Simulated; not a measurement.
**C4H11GaO: reading failed and doubtful runs**

3 inputs were typed for C4H11GaO. Each is run as it stands; the log then has to tell whether the result can be used.

The runs use an electronic-structure code, Gaussian basis; the settings change from run to run.

1 further run of the same task is left out (it didn't finish). Runs told in other sessions of the task aren't counted.

### 1 The relaxed structure

The geometry comes from an earlier relaxation with PBE0-D4 in a triple-zeta def2 set; it is a stationary point, not always the lowest conformer.

SMILES `CC(C)(C)[O][GaH2]`, 17 atoms, charge 0, spin multiplicity 1.

Atoms are counted from 1 here; the program's logs count them from 0.

Bond lengths: C1–C2 1.524 Å, C1–H7 1.094 Å, C1–H8 1.093 Å, C1–H9 1.092 Å, C2–C3 1.522 Å, C2–C4 1.524 Å, C2–O5 1.419 Å, C3–H10 1.092 Å, C3–H11 1.093 Å, C3–H12 1.092 Å, C4–H13 1.092 Å, C4–H14 1.094 Å, C4–H15 1.093 Å, O5–Ga6 1.783 Å, Ga6–H16 1.565 Å, Ga6–H17 1.557 Å. Angles: C2–C1–H7 110.7°, C2–C1–H8 111.3°, C2–C1–H9 110.0°, H7–C1–H8 107.8°, H7–C1–H9 108.6°, H8–C1–H9 108.4°, C1–C2–C3 110.2°, C1–C2–C4 110.4°, C1–C2–O5 110.0°, C3–C2–C4 110.2°, C3–C2–O5 106.1°, C4–C2–O5 110.0°, C2–C3–H10 110.0°, C2–C3–H11 111.2°, C2–C3–H12 110.0°, H10–C3–H11 108.7°, H10–C3–H12 108.2°, H11–C3–H12 108.7° and more.

### 2 Attempt 1

File in.yaml:

```yaml
crystal:
  periodic: [false, false, false]
  atoms:
    - {symbol: C, position_ang: [-0.719251, -0.733705, 1.073211]}
    - {symbol: C, position_ang: [0.280275, 0.003744, 0.189960]}
    - {symbol: Xx, position_ang: [1.511114, 0.388366, 0.998005]}
    - {symbol: C, position_ang: [0.680819, -0.864754, -0.996762]}
    - {symbol: O, position_ang: [-0.285620, 1.221707, -0.269590]}
    - {symbol: Ga, position_ang: [-1.745514, 1.424773, -1.272773]}
    - {symbol: H, position_ang: [-1.606707, -1.016654, 0.499696]}
    - {symbol: H, position_ang: [-0.284101, -1.646602, 1.487181]}
    - {symbol: H, position_ang: [-1.029079, -0.093608, 1.902547]}
    - {symbol: H, position_ang: [2.214120, 0.938889, 0.369701]}
    - {symbol: H, position_ang: [2.015385, -0.496169, 1.394863]}
    - {symbol: H, position_ang: [1.224827, 1.031310, 1.832697]}
    - {symbol: H, position_ang: [1.369868, -0.318036, -1.644716]}
    - {symbol: H, position_ang: [-0.198383, -1.148917, -1.582242]}
    - {symbol: H, position_ang: [1.173599, -1.782787, -0.667374]}
    - {symbol: H, position_ang: [-2.552626, 0.169993, -1.744015]}
    - {symbol: H, position_ang: [-2.048745, 2.922421, -1.570389]}
basis:
  gaussian: {orbitals: aug-cc-pVTZ, final_grid: {core_spheres: 8, valence_spheres: 7, degree: 23}}
hamiltonian: {xc: {name: RPBE}, dispersion: d3bj}
```

Launch:

```
$ dft run in.yaml --threads 4 --pin off --events-out ev --progress --plain --max-ram 11315MiB
```

The program printed:

```text
Error: YAML parse error: error: line 6 column 16: `Xx` is not an element symbol (H … Og, case-exact)
 --> <input>:6:16
  |
4 |     - {symbol: C, position_ang: [-0.719251, -0.733705, 1.073211]}
5 |     - {symbol: C, position_ang: [0.280275, 0.003744, 0.189960]}
6 |     - {symbol: Xx, position_ang: [1.511114, 0.388366, 0.998005]}
  |                ^ `Xx` is not an element symbol (H … Og, case-exact)
7 |     - {symbol: C, position_ang: [0.680819, -0.864754, -0.996762]}
8 |     - {symbol: O, position_ang: [-0.285620, 1.221707, -0.269590]}
  |
```

Wall time 0.05 s (4 threads of Arm Neoverse V2, shared host).

**Diagnosis.** Refused before any calculation. An element symbol is wrong. Cure: correct the symbol.

### 3 Attempt 2

File in.yaml:

```yaml
crystal:
  periodic: [false, false, false]
  atoms:
    - {symbol: C, position_ang: [-0.719251, -0.733705, 1.073211]}
    - {symbol: C, position_ang: [0.280275, 0.003744, 0.189960]}
    - {symbol: C, position_ang: [1.511114, 0.388366, 0.998005]}
    - {symbol: C, position_ang: [0.680819, -0.864754, -0.996762]}
    - {symbol: O, position_ang: [-0.285620, 1.221707, -0.269590]}
    - {symbol: Ga, position_ang: [-1.745514, 1.424773, -1.272773]}
    - {symbol: H, position_ang: [-1.606707, -1.016654, 0.499696]}
    - {symbol: H, position_ang: [-0.284101, -1.646602, 1.487181]}
    - {symbol: H, position_ang: [-1.029079, -0.093608, 1.902547]}
    - {symbol: H, position_ang: [2.214120, 0.938889, 0.369701]}
    - {symbol: H, position_ang: [2.015385, -0.496169, 1.394863]}
    - {symbol: H, position_ang: [1.224827, 1.031310, 1.832697]}
    - {symbol: H, position_ang: [1.369868, -0.318036, -1.644716]}
    - {symbol: H, position_ang: [-0.198383, -1.148917, -1.582242]}
    - {symbol: H, position_ang: [1.173599, -1.782787, -0.667374]}
    - {symbol: H, position_ang: [-2.552626, 0.169993, -1.744015]}
    - {symbol: H, position_ang: [-2.048745, 2.922421, -1.570389]}
basis:
  gaussian: {orbitals: "6-311G**", point_charges: [{charge: 2.00, position_ang: [6.738, 0.772, -0.252]}]}
hamiltonian: {xc: {name: wB97X-V}}
output: {forces: true}
```

Launched as before.

The program printed:

```text
Error: <dir> can't be read: No such file or directory (os error 2)
```

Wall time 0.05 s (4 threads of Arm Neoverse V2, shared host).

What is wrong: Nothing was computed: the input was turned down at the start. The line that matters: «<dir> can't be read: No such file or directory (os error 2)» The basis set isn't in the library under that name. Remedy: choose a basis that the program's library holds for every element.

### 4 Attempt 3

File in.yaml:

```yaml
crystal:
  periodic: [false, false, false]
  atoms:
    - {symbol: C, position_ang: [-0.762477, -0.671585, 0.936150]}
    - {symbol: C, position_ang: [0.068241, 0.043216, 0.367260]}
    - {symbol: C, position_ang: [1.690146, 0.633559, 1.030921]}
    - {symbol: C, position_ang: [0.729633, -1.100616, -0.878095]}
    - {symbol: O, position_ang: [-0.520069, 1.411393, -0.075688]}
    - {symbol: Ga, position_ang: [-1.381199, 1.416240, -1.194114]}
    - {symbol: H, position_ang: [-1.249200, -1.031145, 0.730241]}
    - {symbol: H, position_ang: [-0.191710, -1.533638, 1.698081]}
    - {symbol: H, position_ang: [-0.978655, -0.203133, 1.810464]}
    - {symbol: H, position_ang: [2.423179, 0.896629, 0.521573]}
    - {symbol: H, position_ang: [2.194276, -0.539367, 1.323513]}
    - {symbol: H, position_ang: [1.396630, 1.068578, 1.794790]}
    - {symbol: H, position_ang: [1.321242, -0.272529, -1.541355]}
    - {symbol: H, position_ang: [-0.324111, -1.064496, -1.758205]}
    - {symbol: H, position_ang: [1.329484, -1.715424, -0.524902]}
    - {symbol: H, position_ang: [-2.602815, 0.144890, -1.706840]}
    - {symbol: H, position_ang: [-2.349259, 2.952858, -1.484878]}
basis:
  gaussian: {orbitals: x2c-TZVPPall, fitting: {mean_field: def2-universal-jkfit}}
hamiltonian: {xc: {name: PBE0}, dispersion: rvv10}
output: {forces: true}
```

Launched as before.

The program printed:

```text
Error: inconsistent input (hamiltonian.dispersion, hamiltonian.xc): `dispersion: rvv10` has no transferable b for PBE exchange — Sabatini et al. (2013) fitted b=6.3 to rPW86, and the PBE refits of Peng & Perdew (2017) are task-dependent (b=6.6 S22 / b=10.0 layered). Use `xc: {exchange: rpw86, correlation: pbe}` for the original rVV10 or `xc: r2scan` for the r²SCAN+rVV10 pairing
```

Run time: 0.05 s. Hardware: 4 threads of Arm Neoverse V2, shared host.

**Diagnosis.** Refused before any calculation. The dispersion term doesn't go with the functional. Its coordinates are also moved off the relaxed structure (shortest distance 0.64 Å, against 1.09 Å), and have to be restored too. To mend it, leave the dispersion key out, or pick one that has parameters for this functional.

### 5 How the tries ended

| attempt | level | ended | cause | time |
| --- | --- | --- | --- | --- |
| 1 | RPBE/aug-cc-pVTZ | refused | an element symbol is wrong | 0.05 s |
| 2 | wB97X-V/6-311G** | refused | the basis set isn't in the library under that name | 0.05 s |
| 3 | PBE0/x2c-TZVPPall | refused | the dispersion term doesn't go with the functional | 0.05 s |

**Reading.** 3 refused. A refusal costs next to no computing time.
